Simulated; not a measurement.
# MgO2: the cost of one run

Method: DFT PBE, scalar-relativistic, plane waves, PAW.

## 1. The starting structure

It takes space group Pa-3 (No. 205, cubic). Conventional cell: a = 4.895 Å, b = 4.895 Å, c = 4.895 Å, α = 90.00°, β = 90.00°, γ = 90.00°. Mg (site symmetry -3) has 6 O at 2.11 Å as nearest neighbours. O (site symmetry 3) has 1 O at 1.50 Å and 3 Mg at 2.11 Å as nearest neighbours.

Coordinates:

```xyz
12
Lattice="4.8954 0.0000 0.0000 0.0000 4.8954 0.0000 0.0000 0.0000 4.8954" Properties=species:S:1:pos:R:3 pbc="T T T"
Mg    0.0000    2.4477    2.4477
Mg    2.4477    2.4477    0.0000
Mg    2.4477    0.0000    2.4477
Mg    0.0000    0.0000    0.0000
O     2.0145    0.4333    4.4622
O     0.4333    4.4622    2.0145
O     4.4622    2.0145    0.4333
O     2.8810    2.8810    2.8810
O     2.0145    2.0145    2.0145
O     0.4333    2.8810    4.4622
O     4.4622    0.4333    2.8810
O     2.8810    4.4622    0.4333
```

It is the end of an earlier run, which began from a cell of the Materials Project (structure only).

## 2. Zone-centre phonons at 0 GPa

It takes the final geometry of an earlier run.

input.yaml reads:

```yaml
crystal:
  lattice:
    - [4.8954425398, 0.0, 0.0]
    - [0.0, 4.8954425398, 0.0]
    - [0.0, 0.0, 4.8954425398]
  atoms:
    - { symbol: Mg, position: [0.0, 0.5, 0.5] }
    - { symbol: Mg, position: [0.5, 0.5, 0.0] }
    - { symbol: Mg, position: [0.5, 0.0, 0.5] }
    - { symbol: Mg, position: [0.0, 0.0, 0.0] }
    - { symbol: O, position: [0.4114987408, 0.0885012592, 0.9114987408] }
    - { symbol: O, position: [0.0885012592, 0.9114987408, 0.4114987408] }
    - { symbol: O, position: [0.9114987408, 0.4114987408, 0.0885012592] }
    - { symbol: O, position: [0.5885012592, 0.5885012592, 0.5885012592] }
    - { symbol: O, position: [0.4114987408, 0.4114987408, 0.4114987408] }
    - { symbol: O, position: [0.0885012592, 0.5885012592, 0.9114987408] }
    - { symbol: O, position: [0.9114987408, 0.0885012592, 0.5885012592] }
    - { symbol: O, position: [0.5885012592, 0.9114987408, 0.0885012592] }
scf:
  occupations: { method: fixed }
output: {}
hamiltonian:
  xc: pbe
basis:
  ecutwfc: 600
kpoints:
  mp_grid: { grid: [5, 5, 5] }
phonons:
  method: dfpt
  dielectric: false
  eigenvectors: false
```

Command:

```sh
$ dft run input.yaml --threads 4 --pin off --max-ram 10240MiB --backend cpu --events-out ev --progress --plain --runs-dir out
```

Q: Estimate wall time and peak memory on 4 threads of Intel Xeon at 2.70GHz, shared host.

About 67 s, with a peak of 2.1 GiB.
